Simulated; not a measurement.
# CH3BO2S: single points with varied inputs

Aim: run CH3BO2S under a spread of inputs, and see what each costs and gives.

The runs use an electronic-structure code, Gaussian basis; the settings change from run to run.

## (1) The relaxed structure

The geometry comes from an earlier relaxation with PBE0-D4 in a triple-zeta def2 set; it is a stationary point, not always the lowest conformer.

SMILES `OB1OCS1`, 8 atoms, charge 0, spin multiplicity 1.

Atoms are counted from 1 here; the program's logs count them from 0.

Bond lengths: O1–B2 1.344 Å, O1–H6 0.959 Å, B2–O3 1.374 Å, B2–S5 1.830 Å, O3–C4 1.422 Å, C4–S5 1.837 Å, C4–H7 1.090 Å, C4–H8 1.090 Å. Angles: B2–O1–H6 114.4°, O1–B2–O3 124.6°, O1–B2–S5 136.2°, O3–B2–S5 99.2°, B2–O3–C4 95.2°, O3–C4–S5 97.1°, O3–C4–H7 111.4°, O3–C4–H8 111.4°, S5–C4–H7 112.3°, S5–C4–H8 112.3°, H7–C4–H8 111.6°, B2–S5–C4 68.5°.

## (2) revPBE0/cc-pVTZ-DK

Set apart from the defaults: atoms shaken by 0.03 Å, D3(BJ) with three-body dispersion.

The input, in.yaml:

```yaml
crystal:
  periodic: [false, false, false]
  atoms:
    - {symbol: O, position_ang: [-0.323785, 1.644975, 1.281673]}
    - {symbol: B, position_ang: [-0.153199, 0.611593, 0.442592]}
    - {symbol: O, position_ang: [0.070506, -0.700605, 0.799725]}
    - {symbol: C, position_ang: [0.257650, -1.155238, -0.503329]}
    - {symbol: S, position_ang: [0.032836, 0.484777, -1.384992]}
    - {symbol: H, position_ang: [-0.424009, 2.506883, 0.861197]}
    - {symbol: H, position_ang: [-0.521804, -1.851069, -0.853369]}
    - {symbol: H, position_ang: [1.174699, -1.613454, -0.663990]}
basis:
  gaussian: {orbitals: cc-pVTZ-DK}
hamiltonian: {xc: {name: revPBE0}, dispersion: d3bjatm}
output: {forces: true}
```

On the command line:

```console
$ dft run in.yaml --threads 2 --pin off --events-out ev --progress --plain --max-ram 4352MiB
```

Output, cut to the lines that bear on the results:

```text
Functional definition: revPBE0
  name "revPBE0"
  cite "Zhang & Yang, Phys. Rev. Lett. 80, 890 (1998) doi:10.1103/PhysRevLett.80.890"
  cite "Adamo & Barone, J. Chem. Phys. 110, 6158 (1999) doi:10.1063/1.478522"
  cite "Perdew, Burke & Ernzerhof, Phys. Rev. Lett. 77, 3865 (1996) doi:10.1103/PhysRevLett.77.3865"
[...]
1187 factors; their error is unknown
[...]
mean field -16725.38426835 eV, -614.6465349892 hartree, gradient 2.3e-5 eV, S^2 0.000000; 0 other end points of the search recorded, 0 dependent functions left out
[...]
reference -16725.38429990 eV, -614.6465361488 hartree; 23, 23 occupied and 173, 173 virtual orbitals, 1187 factors
Total energy: -16725.74881095 eV, -614.6599316826 hartree
Relativity: scalar
Atom 0 at    -0.323785     1.644975     1.281673 Å, force    -0.222018     0.332399     0.251426 eV/Å
Atom 1 at    -0.153199     0.611593     0.442592 Å, force     0.379471     0.298884    -0.381312 eV/Å
Atom 2 at     0.070506    -0.700605     0.799725 Å, force    -0.232180     0.315054     0.736320 eV/Å
Atom 3 at     0.257650    -1.155238    -0.503329 Å, force    -2.134706     0.142375    -1.223896 eV/Å
Atom 4 at     0.032836     0.484777    -1.384992 Å, force     0.113457    -0.413663     0.358189 eV/Å
Atom 5 at    -0.424009     2.506883     0.861197 Å, force     0.045024    -0.436693     0.072264 eV/Å
Atom 6 at    -0.521804    -1.851069    -0.853369 Å, force     0.014428     0.262961     0.368476 eV/Å
Atom 7 at     1.174699    -1.613454    -0.663990 Å, force     2.036525    -0.501316    -0.181465 eV/Å
Dipole moment:    -0.006041     0.074271    -0.174395 e Å
```

It took 3.9 s on 2 threads of Arm Neoverse V2, shared host; peak memory 0.44 GiB.

Largest force 2.465 eV/Å, dipole 0.91 D.

## (3) B97M-V/6-31G

Set apart from the defaults: charge -1, multiplicity 2, atoms shaken by 0.03 Å, high accuracy.

The input, in.yaml:

```yaml
crystal:
  periodic: [false, false, false]
  atoms:
    - {symbol: O, position_ang: [-0.361366, 1.646382, 1.224641]}
    - {symbol: B, position_ang: [-0.134670, 0.642398, 0.409679]}
    - {symbol: O, position_ang: [0.010817, -0.688576, 0.771453]}
    - {symbol: C, position_ang: [0.224586, -1.159763, -0.502636]}
    - {symbol: S, position_ang: [0.110837, 0.484563, -1.372093]}
    - {symbol: H, position_ang: [-0.414410, 2.482587, 0.834943]}
    - {symbol: H, position_ang: [-0.585988, -1.848933, -0.815441]}
    - {symbol: H, position_ang: [1.239046, -1.644546, -0.739930]}
basis:
  gaussian: {orbitals: 6-31G}
total_charge: -1
magnetization: {spin_polarized: true, initial_magnetization: 1}
hamiltonian: {xc: {name: B97M-V}}
accuracy: high
output: {forces: true}
```

Same command.

Output, cut to the lines that bear on the results:

```text
Functional definition: B97M-V
  name "B97M-V"
  cite "Mardirossian & Head-Gordon, J. Chem. Phys. 142, 074111 (2015) doi:10.1063/1.4907719"
  cite "Becke, J. Chem. Phys. 107, 8554 (1997) doi:10.1063/1.475007"
  cite "Vydrov & Van Voorhis, J. Chem. Phys. 133, 244103 (2010) doi:10.1063/1.3521275"
  # Of w^i u^j: cxij and so on, Table III.
[...]
  gx(w, u) = cx00 + cx01*u + cx02*u^2 + (cx10 + cx11*u)*w
  gss(w, u) = css00 + css02*u^2 + css10*w + (css32*w^3 + css42*w^4)*u^2
  gos(w, u) = cos00 + cos01*u + cos03*u^3 + cos10*w + cos32*w^3*u^2
[...]
      + integral(e_c_pw_mod_opposite_spin*gos(b97_w_opposite, b97_u_opposite)) + vv10(b, c)
1351 factors; integrals over basis functions are off by at most 3.8e-9 eV
[...]
mean field -16684.21873586 eV, -613.1337295732 hartree, gradient 6.8e-8 eV, S^2 0.752109; 2 other end points of the search recorded, 0 dependent functions left out
[...]
reference -16684.21873984 eV, -613.1337297195 hartree; 24, 23 occupied and 31, 32 virtual orbitals, 1351 factors
Total energy: -16684.21873984 eV, -613.1337297195 hartree
Atom 0 at    -0.361366     1.646382     1.224641 Å, force    -0.318358    -1.027345     3.395572 eV/Å
Atom 1 at    -0.134670     0.642398     0.409679 Å, force     0.327076    -0.922278    -0.866280 eV/Å
Atom 2 at     0.010817    -0.688576     0.771453 Å, force    -0.063052     0.059838     3.523732 eV/Å
Atom 3 at     0.224586    -1.159763    -0.502636 Å, force     1.337539    -6.636455    -1.704231 eV/Å
Atom 4 at     0.110837     0.484563    -1.372093 Å, force    -0.343271     5.452005    -3.715672 eV/Å
Atom 5 at    -0.414410     2.482587     0.834943 Å, force    -0.188144     3.073895    -1.683514 eV/Å
Atom 6 at    -0.585988    -1.848933    -0.815441 Å, force     0.229742    -0.217884     0.140428 eV/Å
Atom 7 at     1.239046    -1.644546    -0.739930 Å, force    -0.981531     0.218222     0.909966 eV/Å
Dipole moment:    -0.067929     0.126899     0.306585 e Å
```

Run time: 39 s. Hardware: 2 threads of Arm Neoverse V2, shared host; peak memory 0.77 GiB.

Largest force 6.981 eV/Å, ⟨S²⟩ 0.752.

## (4) rPW86-PBE/def2-SVPD

Set apart from the defaults: unrestricted orbitals, atoms shaken by 0.03 Å, D4 dispersion, the search for lower states set to light.

The input, in.yaml:

```yaml
crystal:
  periodic: [false, false, false]
  atoms:
    - {symbol: O, position_ang: [-0.299018, 1.593218, 1.216288]}
    - {symbol: B, position_ang: [-0.131515, 0.619836, 0.454748]}
    - {symbol: O, position_ang: [-0.006280, -0.707449, 0.803083]}
    - {symbol: C, position_ang: [0.211318, -1.144959, -0.537778]}
    - {symbol: S, position_ang: [0.169150, 0.468899, -1.381788]}
    - {symbol: H, position_ang: [-0.403780, 2.511870, 0.843872]}
    - {symbol: H, position_ang: [-0.583219, -1.841049, -0.801357]}
    - {symbol: H, position_ang: [1.239699, -1.585076, -0.656951]}
basis:
  gaussian: {orbitals: def2-SVPD}
magnetization: {spin_polarized: true, initial_magnetization: 0}
hamiltonian: {xc: {name: rPW86-PBE}, dispersion: d4}
scf: {lower_state_search: light}
output: {forces: true}
```

Same command.

Output, cut to the lines that bear on the results:

```text
Functional definition: rPW86-PBE
  name "rPW86-PBE"
  cite "Murray, Lee & Langreth, J. Chem. Theory Comput. 5, 2754 (2009) doi:10.1021/ct900365q"
  cite "Perdew, Burke & Ernzerhof, Phys. Rev. Lett. 77, 3865 (1996) doi:10.1103/PhysRevLett.77.3865"
  parent pbe
[...]
1160 factors; their error is unknown
[...]
mean field -16707.76509194 eV, -613.9990421990 hartree, gradient 5.0e-5 eV, S^2 0.000000; 0 other end points of the search recorded, 0 dependent functions left out
[...]
reference -16707.76521666 eV, -613.9990467823 hartree; 23, 23 occupied and 114, 114 virtual orbitals, 1160 factors
Total energy: -16707.95959049 eV, -614.0061898886 hartree
Atom 0 at    -0.299018     1.593218     1.216288 Å, force    -1.156910     5.919432     3.495061 eV/Å
Atom 1 at    -0.131515     0.619836     0.454748 Å, force     1.061581    -3.589981    -3.797084 eV/Å
Atom 2 at    -0.006280    -0.707449     0.803083 Å, force    -0.060723    -0.119626     0.532658 eV/Å
Atom 3 at     0.211318    -1.144959    -0.537778 Å, force     1.247995    -1.186613    -0.031199 eV/Å
Atom 4 at     0.169150     0.468899    -1.381788 Å, force    -0.355398     0.617587    -0.378776 eV/Å
Atom 5 at    -0.403780     2.511870     0.843872 Å, force     0.176393    -1.287647     0.469332 eV/Å
Atom 6 at    -0.583219    -1.841049    -0.801357 Å, force    -0.244971    -0.316176    -0.438586 eV/Å
Atom 7 at     1.239699    -1.585076    -0.656951 Å, force    -0.667968    -0.036976     0.148592 eV/Å
Dipole moment:    -0.036780     0.211795    -0.103474 e Å
```

Wall time 9 s (2 threads of Arm Neoverse V2, shared host); peak memory 0.29 GiB.

Largest force 6.971 eV/Å, dipole 1.15 D, ⟨S²⟩ 0.000.

## (5) RPBE/aug-pcseg-2

This run has D4 dispersion, high accuracy.

The input, in.yaml:

```yaml
crystal:
  periodic: [false, false, false]
  atoms:
    - {symbol: O, position_ang: [-0.339818, 1.648013, 1.276544]}
    - {symbol: B, position_ang: [-0.118050, 0.635764, 0.420690]}
    - {symbol: O, position_ang: [0.025192, -0.680464, 0.788622]}
    - {symbol: C, position_ang: [0.220671, -1.162892, -0.534317]}
    - {symbol: S, position_ang: [0.083964, 0.457622, -1.389251]}
    - {symbol: H, position_ang: [-0.416184, 2.508407, 0.860621]}
    - {symbol: H, position_ang: [-0.570874, -1.852857, -0.826603]}
    - {symbol: H, position_ang: [1.207398, -1.610692, -0.652106]}
basis:
  gaussian: {orbitals: aug-pcseg-2}
hamiltonian: {xc: {name: RPBE}, dispersion: d4}
accuracy: high
```

Launched as before.

Output:

```text
Functional definition: RPBE
  name "RPBE"
  cite "Hammer, Hansen & Nørskov, Phys. Rev. B 59, 7413 (1999) doi:10.1103/PhysRevB.59.7413"
  cite "Perdew, Burke & Ernzerhof, Phys. Rev. Lett. 77, 3865 (1996) doi:10.1103/PhysRevLett.77.3865"
  parameter kappa = 0.804
  parameter beta = 0.06672455060314922
  exchange = rpbe_x(kappa = kappa, mu = beta*pi^2/3)
  correlation = pbe_c(beta = beta)
4636 factors; integrals over basis functions are off by at most 3.6e-9 eV
mean field evaluation 1: about -16683.2251 eV, gradient 8.2e1 eV
mean field evaluation 2: about -16562.0922 eV, gradient 2.2e2 eV
mean field evaluation 4: about -16695.1670 eV, gradient 2.4e1 eV
mean field evaluation 8: about -16696.2135 eV, gradient 2.6e-1 eV
mean field evaluation 16: about -16696.2174 eV, gradient 9.2e-5 eV
mean field -16696.21742474 eV, -613.5746732567 hartree, gradient 9.3e-8 eV, S^2 0.000000; 0 other end points of the search recorded, 0 dependent functions left out
reference -16696.21743157 eV, -613.5746735075 hartree; 23, 23 occupied and 280, 280 virtual orbitals, 4636 factors
Total energy: -16696.88456235 eV, -613.5991901113 hartree
```

Run time: 35 s. Hardware: 2 threads of Arm Neoverse V2, shared host; peak memory 2.6 GiB.

(Part 1 of 2 ends here.)
